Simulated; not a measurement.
# TiTe2: response to strain

Aim: deform TiTe2 (equal xx and yy strain of -1 %) and compute stress, forces and field gradients with LAPW, PAW and all-electron datasets made for the crystal.

Computed with an electronic-structure code (DFT PBEsol, scalar-relativistic, unless a step's input says otherwise).

### 1 The system as given

It takes space group P-3m1 (No. 164, trigonal). The conventional cell has a = 3.777 Å, b = 3.777 Å, c = 6.498 Å, α = 90.00°, β = 90.00°, γ = 120.00°. Ti (site symmetry -3m) has 6 Te at 2.77 Å in its first shell of neighbours. Around Te (site symmetry 3m) lie 3 Ti at 2.77 Å.

As a file:

```cif
data_structure
_symmetry_space_group_name_H-M 'P-3m1'
_symmetry_Int_Tables_number 164
_cell_length_a 3.7770
_cell_length_b 3.7770
_cell_length_c 6.4980
_cell_angle_alpha 90.000
_cell_angle_beta 90.000
_cell_angle_gamma 120.000
_cell_volume 80.28
loop_
_atom_site_label
_atom_site_type_symbol
_atom_site_symmetry_multiplicity
_atom_site_Wyckoff_symbol
_atom_site_fract_x
_atom_site_fract_y
_atom_site_fract_z
_atom_site_occupancy
Ti1 Ti 1 a 0.00000 0.00000 0.00000 1
Te1 Te 2 d 0.66667 0.33333 0.26280 1
```

The file gives the conventional cell by its symmetry; the runs use the cell typed in the input.

Atoms are numbered in the order of the input: Ti1, Te2, Te3.

### 2 After the deformation

Space group P-3m1 before, P-3m1 after.

### 3 Full-potential LAPW

input.yaml reads:

```yaml
crystal:
  lattice:
    - [3.7392308787, 0.0, 0.0]
    - [-1.8696154394, 3.2382689316, 0.0]
    - [0.0, 0.0, 6.498]
  atoms:
    - { symbol: Ti, position: [0.0, 0.0, 0.0] }
    - { symbol: Te, position: [0.6666666667, 0.3333333333, 0.2628] }
    - { symbol: Te, position: [0.3333333333, 0.6666666667, 0.7372] }
kpoints:
  mp_grid: { grid: [13, 13, 7] }
  band_path:
    path:
      - [0.0, 0.0, 0.0]
      - [0.5, 0.0, 0.0]
      - [0.3333333333, 0.3333333333, 0.0]
      - [0.0, 0.0, 0.0]
      - [0.0, 0.0, 0.5]
      - [0.5, 0.0, 0.5]
      - [0.3333333333, 0.3333333333, 0.5]
      - [0.0, 0.0, 0.5]
      - [0.5, 0.0, 0.5]
    npoints: 5
scf:
  occupations: { method: fermi_dirac, width: 0.03 }
hamiltonian:
  xc: pbesol
  pseudopotentials: { kind: all_electron, lapw: { basis_error: 0.001 } }
output:
  forces: true
  stress: true
  eigenvalues: true
```

The run is started by

```
$ dft run input.yaml --threads 1 --pin off --max-ram 4096MiB --backend cpu --events-out ev --progress --plain --runs-dir out
```

Standard output (excerpt; [...] marks lines left out):

```text
LAPW: plane waves up to 7.999 Å⁻¹, error target 1.0e-3 eV per atom; small_component_spin mean_spin; Ti in spheres of 1.341 Å, 12 of its electrons in bands, Dirac shells []; Te in spheres of 1.411 Å, 24 of its electrons in bands, Dirac shells []
[...]
Pseudopotentials: kind: all_electron
Pseudopotential: Ti, LAPW, valence charge 12, Koelling and Harmon's equation, gaussian nucleus
Pseudopotential: Te, LAPW, valence charge 24, Koelling and Harmon's equation, gaussian nucleus
Functional definition: PBEsol
[...]
Crystal: 3 atoms, lattice volume = 78.682 Å³
Basis set: ecut = 243.77413254952043 eV, 713 PW (Γ), exchange–correlation at level 2
Bands: 36, of which v1, the nominal top of the filled ones, is band 30 counted from 1 (29 counted from 0)
Symmetry: 12 space group operations
Space group: P-3m1 (ITA 164), of the structure as read, at distance tolerance 4.3e-5 Å
k-points: 126 of 1183
[...]
SCF iter   1: F=—  HF=-392821.946836 eV  |F-HF|=—  |Δ(HF+E_count)|=         —  Δρ=2.14e-2  dr2=1.53e0  ethr=2.55e-3  ⟨swp⟩=2.0  Hψ=30988  notcnv=0
[...]
the basis was enlarged: its passes take 282.7 KiB over the memory plan, 1 of 1 planned eigensolver slots
[...]
SCF iter   8: F=-392821.617323 eV  HF=-392821.617323 eV  |F-HF|=7.74e-9  |Δ(HF+E_count)|=   2.89e-8  Δρ=2.75e-6  dr2=4.11e-9  ethr=2.57e-10  ⟨swp⟩=2.0  Hψ=13569  notcnv=0
[...]
NSCF: frozen V_eff on 41 k-points
SCF converged after 8 iterations
Free energy (F): -392821.617323 eV
[...]
E sigma→0 (E₀):  -392821.615464 eV
Entropy (-TS):   -0.003718 eV (-1.239 meV/atom)
Fermi energy:    12.275916 eV
[...]
--- Forces (eV/Å), atoms counted from 1 ---
  atom   1  Ti    -0.00000000     0.00000000     0.00000000
  atom   2  Te     0.00000000    -0.00000000     0.01962524
  atom   3  Te    -0.00000000     0.00000000    -0.01962524
[...]
--- Stress (GPa, compression-positive) ---
       -1.278471      -0.000000       0.000000
       -0.000000      -1.278471       0.000000
        0.000000       0.000000      -0.609725
  P = ⅓ Tr σ = -1.0556 GPa (-10.556 kbar)
--- Band table (eV; the first three rows and the last of 126) ---
[...]
```

It took 22 s on 1 thread of AMD EPYC 9R45 (Zen 5), shared host; peak memory 0.82 GiB.

Result: pressure -1.06 GPa; no gap; largest force 0.020 eV/Å.

### 4 PAW with frozen cores

input.yaml reads:

```yaml
crystal:
  lattice:
    - [3.7392308787, 0.0, 0.0]
    - [-1.8696154394, 3.2382689316, 0.0]
    - [0.0, 0.0, 6.498]
  atoms:
    - { symbol: Ti, position: [0.0, 0.0, 0.0] }
    - { symbol: Te, position: [0.6666666667, 0.3333333333, 0.2628] }
    - { symbol: Te, position: [0.3333333333, 0.6666666667, 0.7372] }
kpoints:
  mp_grid: { grid: [13, 13, 7] }
scf:
  occupations: { method: fermi_dirac, width: 0.03 }
hamiltonian:
  xc: pbesol
  pseudopotentials: { kind: paw }
output:
  forces: true
  stress: true
  eigenvalues: true
  efg: { contact_densities: true }
```

The run is started by

```
$ dft run input.yaml --threads 1 --pin off --max-ram 4096MiB --backend cpu --events-out ev --progress --plain --runs-dir out
```

Standard output (excerpt; [...] marks lines left out):

```text
Te: output.efg is read without spin–orbit coupling, which moves field gradients at and beside such atoms by some per cent and up to a factor of two; PAW files take it under magnetization.noncollinear and magnetization.spin_orbit
[...]
Pseudopotentials: kind: paw
Pseudopotential: Ti, paw, valence charge 12, recommended cutoff 420 eV (normal)
Pseudopotential: Te, paw, valence charge 16, recommended cutoff 420 eV (normal)
[... 1 set-up line as earlier in the session ...]
[...]
Crystal: 3 atoms, lattice volume = 78.682 Å³
Basis set: ecut = 420 eV, 1581 PW (Γ), exchange–correlation on 50×50×90 points (8 copies of the dense FFT grid, shifted against one another)
Bands: 27, of which v1, the nominal top of the filled ones, is band 22 counted from 1 (21 counted from 0)
[... 2 set-up lines as earlier in the session ...]
k-points: 126 of 1183
[...]
  atom   2  Te    -0.00000000     0.00000000     0.02055797
  atom   3  Te     0.00000000    -0.00000000    -0.02055797
[...]
--- Stress (GPa, compression-positive) ---
       -1.281096      -0.000000       0.000000
       -0.000000      -1.281096       0.000000
       -0.000000       0.000000      -0.611288
  P = ⅓ Tr σ = -1.0578 GPa (-10.578 kbar)
--- PAW observables at the nuclei: V_zz in 10²¹ V/m², potentials from the cell's mean, atoms counted from 1 ---
  atom   1  Ti V_zz =    -2.984871   η = 0.0000   by run symmetry: allowed
            electrostatic potential = -2528.698320 V   contact ρ = 56636.409865 e/Å³
  atom   2  Te V_zz =    -6.727798   η = 0.0000   by run symmetry: allowed
            electrostatic potential = -8649.357644 V   contact ρ = 1466658.417108 e/Å³
  atom   3  Te V_zz =    -6.727798   η = 0.0000   by run symmetry: allowed
            electrostatic potential = -8649.357644 V   contact ρ = 1466658.417108 e/Å³
--- Band table (eV; the first three rows and the last of 126) ---
[... band rows left out ...]
[...]
```

Run time: 4.5 s. Hardware: 1 thread of AMD EPYC 9R45 (Zen 5), shared host; peak memory 0.6 GiB.

This run gives: pressure -1.06 GPa; no gap; largest force 0.021 eV/Å; Vzz Ti1 -2.98 (η = 0.00), Te2 -6.73 (η = 0.00) (10²¹ V/m²).

### 5 All-electron PAW on datasets made for the crystal

Changes to input.yaml since step 4:

```diff
@@ -15,3 +15,3 @@
   xc: pbesol
-  pseudopotentials: { kind: paw }
+  pseudopotentials: { kind: all_electron, datasets: crystal }
 output:
```

The run is started by

```
$ dft run input.yaml --threads 1 --pin off --max-ram 4096MiB --backend cpu --events-out ev --progress --plain --runs-dir out
```

Standard output (excerpt; [...] marks lines left out):

```text
[...]
Te: output.efg is read without spin–orbit coupling, which moves field gradients at and beside such atoms by some per cent and up to a factor of two; PAW files take it under magnetization.noncollinear and magnetization.spin_orbit
[...]
[... 1 set-up line as earlier in the session ...]
Pseudopotential: Ti, paw, valence charge 12, recommended cutoff 240 eV (normal), Koelling and Harmon's equation, gaussian nucleus
Pseudopotential: Te, paw, valence charge 16, recommended cutoff 240 eV (normal), Koelling and Harmon's equation, gaussian nucleus
[... 1 set-up line as earlier in the session ...]
[...]
Crystal: 3 atoms, lattice volume = 78.682 Å³
Basis set: ecut = 240 eV, 665 PW (Γ), exchange–correlation on 40×40×72 points (8 copies of the dense FFT grid, shifted against one another)
Bands: 27, of which v1, the nominal top of the filled ones, is band 22 counted from 1 (21 counted from 0)
[...]
  atom   2  Te    -0.00000000     0.00000000     0.01989333
  atom   3  Te     0.00000000    -0.00000000    -0.01989333
[...]
--- Stress (GPa, compression-positive) ---
       -1.280508      -0.000000       0.000000
       -0.000000      -1.280508       0.000000
       -0.000000       0.000000      -0.610967
  P = ⅓ Tr σ = -1.0573 GPa (-10.573 kbar)
--- PAW observables at the nuclei: V_zz in 10²¹ V/m², potentials from the cell's mean, atoms counted from 1 ---
  atom   1  Ti V_zz =    -2.976917   η = 0.0000   by run symmetry: allowed
            electrostatic potential = -2527.273988 V   contact ρ = 56683.346061 e/Å³
  atom   2  Te V_zz =    -6.823563   η = 0.0000   by run symmetry: allowed
            electrostatic potential = -8647.369493 V   contact ρ = 1466484.277420 e/Å³
  atom   3  Te V_zz =    -6.823563   η = 0.0000   by run symmetry: allowed
            electrostatic potential = -8647.369493 V   contact ρ = 1466484.277420 e/Å³
--- Band table (eV; the first three rows and the last of 126) ---
[... band rows left out ...]
[...]
```

It took 13 s on 1 thread of AMD EPYC 9R45 (Zen 5), shared host; peak memory 0.92 GiB.

This run gives: pressure -1.06 GPa; no gap; largest force 0.020 eV/Å; Vzz Ti1 -2.98 (η = 0.00), Te2 -6.82 (η = 0.00) (10²¹ V/m²).

### 6 Stress and forces compared

Stress (GPa, compression positive):

| method | xx | yy | zz | yz | xz | xy |
| --- | --- | --- | --- | --- | --- | --- |
| LAPW | -1.28 | -1.28 | -0.61 | 0.00 | 0.00 | 0.00 |
| PAW | -1.28 | -1.28 | -0.61 | 0.00 | 0.00 | 0.00 |
| crystal datasets | -1.28 | -1.28 | -0.61 | 0.00 | 0.00 | 0.00 |

Forces (eV/Å):

| atom | LAPW x | LAPW y | LAPW z | PAW x | PAW y | PAW z | crystal datasets x | crystal datasets y | crystal datasets z |
| --- | --- | --- | --- | --- | --- | --- | --- | --- | --- |
| Ti1 | 0.000 | 0.000 | 0.000 | 0.000 | 0.000 | 0.000 | 0.000 | 0.000 | 0.000 |
| Te2 | 0.000 | 0.000 | 0.020 | 0.000 | 0.000 | 0.021 | 0.000 | 0.000 | 0.020 |
| Te3 | 0.000 | 0.000 | -0.020 | 0.000 | 0.000 | -0.021 | 0.000 | 0.000 | -0.020 |

| method | pressure (GPa) | largest force (eV/Å) | Vzz Ti1 (10²¹ V/m²) | Vzz Te2 (10²¹ V/m²) | SCF cycles, by the record's count |
| --- | --- | --- | --- | --- | --- |
| LAPW | -1.06 | 0.020 | – | – | 8 |
| PAW | -1.06 | 0.021 | -2.98 | -6.73 | 6 |
| crystal datasets | -1.06 | 0.020 | -2.98 | -6.82 | 13 |

### 7 Outcome

| quantity | value |
| --- | --- |
| pressure | LAPW -1.06, PAW -1.06, crystal datasets -1.06 GPa |
| largest shear or deviatoric stress (LAPW) | 0.45 GPa |

In words: The largest part of the stress beyond the pressure is 0.45 GPa in size, in the zz component; the atoms are carried along and not relaxed. No run of the undeformed cell stands beside it, so pressure and stress hold what the given cell had before the change, as far as its symmetry allows. PAW: stress within 0.01 GPa of LAPW. Crystal datasets: stress within 0.01 GPa of LAPW. Spin-orbit coupling is left out, though the cell holds Te; in elements this heavy it can shift bands and gaps by tenths of an eV.
